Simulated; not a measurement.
## SrGaGe, space group P-6m2: a convergence test of the k-point mesh, step by step

Computed with the Python package of the program (0.2.0).

The cells in order, each with its output:

In [1]:
```python
import dft as az
import matplotlib.pyplot as plt
```

In [2]:
```python
lattice = az.Lattice.of(
    [4.269406, 0.0, 0.0],
    [-2.134703, 3.697414, 0.0],
    [0.0, 0.0, 4.71169],
)
sites = [
    ("Sr", [0.0, 0.0, 0.0]),
    ("Ga", [1 / 3, 2 / 3, 0.5]),
    ("Ge", [2 / 3, 1 / 3, 0.5]),
]
system = az.Crystal(lattice=lattice)
for symbol, position in sites:
    system = system.atom(symbol, position)
```

In [3]:
```python
[site.symbol for site in system.resolved().sites]
```
Out [3]:
```text
['Sr', 'Ga', 'Ge']
```

In [4]:
```python
calculation = (
    system.calculation()
    .functional("PBE")
    .basis(510)  # a bare number is in eV
    .occupations("Fermi-Dirac", width=0.1)  # fractional filling near the Fermi level
    .stress()
)
```

In [5]:
```python
rows = []
for value in [(2, 2, 2), (3, 3, 2), (4, 4, 3), (5, 5, 4), (6, 6, 5), (8, 8, 6)]:
    report = calculation.kpoints(*value).run().report
    rows.append((value, report["free_energy_ev"] / len(report["lattice"]["sites"]), report["n_iterations"], sum(report["stress_gpa"][i][i] for i in range(3)) / 3, report["n_kpoints"]))
```

In [6]:
```python
print("        mesh   F/atom (eV)    iterations       P (GPa)      k-points")
for row in rows:
    print(f"{str(row[0]):>12s}  {row[1]:12.5f}  {row[2]:12d}  {row[3]:12.3f}  {row[4]:12d}")
```
```text
        mesh   F/atom (eV)    iterations       P (GPa)      k-points
   (2, 2, 2)   -3874.20125             9         2.427             4
   (3, 3, 2)   -3874.43845             8         3.065             6
   (4, 4, 3)   -3874.58355             8         2.373             8
   (5, 5, 4)   -3874.60169             7         1.944            15
   (6, 6, 5)   -3874.60081             8         1.810            21
   (8, 8, 6)   -3874.60017             9         1.518            40
```

In [7]:
```python
# differences from the last row
for row in rows[:-1]:
    shift = 1000 * (row[1] - rows[-1][1])
    print(f"{row[0]}: {shift:+.2f} meV/atom" + ("  (within 5 meV)" if abs(shift) < 5 else ""))
plt.figure(figsize=(4.5, 3))
plt.plot([str(row[0]) for row in rows], [1000 * (row[1] - rows[-1][1]) for row in rows], "o-")
plt.xlabel("mesh")
plt.ylabel("F - F(last) (meV/atom)")
plt.tight_layout()
plt.savefig("kconv.png", dpi=100)
```
```text
(2, 2, 2): +398.92 meV/atom
(3, 3, 2): +161.72 meV/atom
(4, 4, 3): +16.62 meV/atom
(5, 5, 4): -1.52 meV/atom  (within 5 meV)
(6, 6, 5): -0.64 meV/atom  (within 5 meV)
```

From 5×5×4 on it stays within 5 meV an atom of the value at 8×8×6; the first row (2×2×2) is off by 398.9 meV and the last but one by 0.64 meV. This holds for F at a smearing of 0.1 eV; a narrower one needs a denser mesh. It goes up and down, since the sum over k-points isn't variational. The pressure moves from 2.43 to 1.52 GPa.

Notes:
- Pressure is positive in compression.
- The structure comes from a database of computed cells and needn't be a stable or known phase.
- Shifts are counted from the finest mesh, which is itself no proven limit.
- Hardware and time: 24 s on 1 thread of Arm Neoverse V2 (shared host), peak memory 0.47 GiB.

(Lines on the test bed's own set-up are left out of the output.)
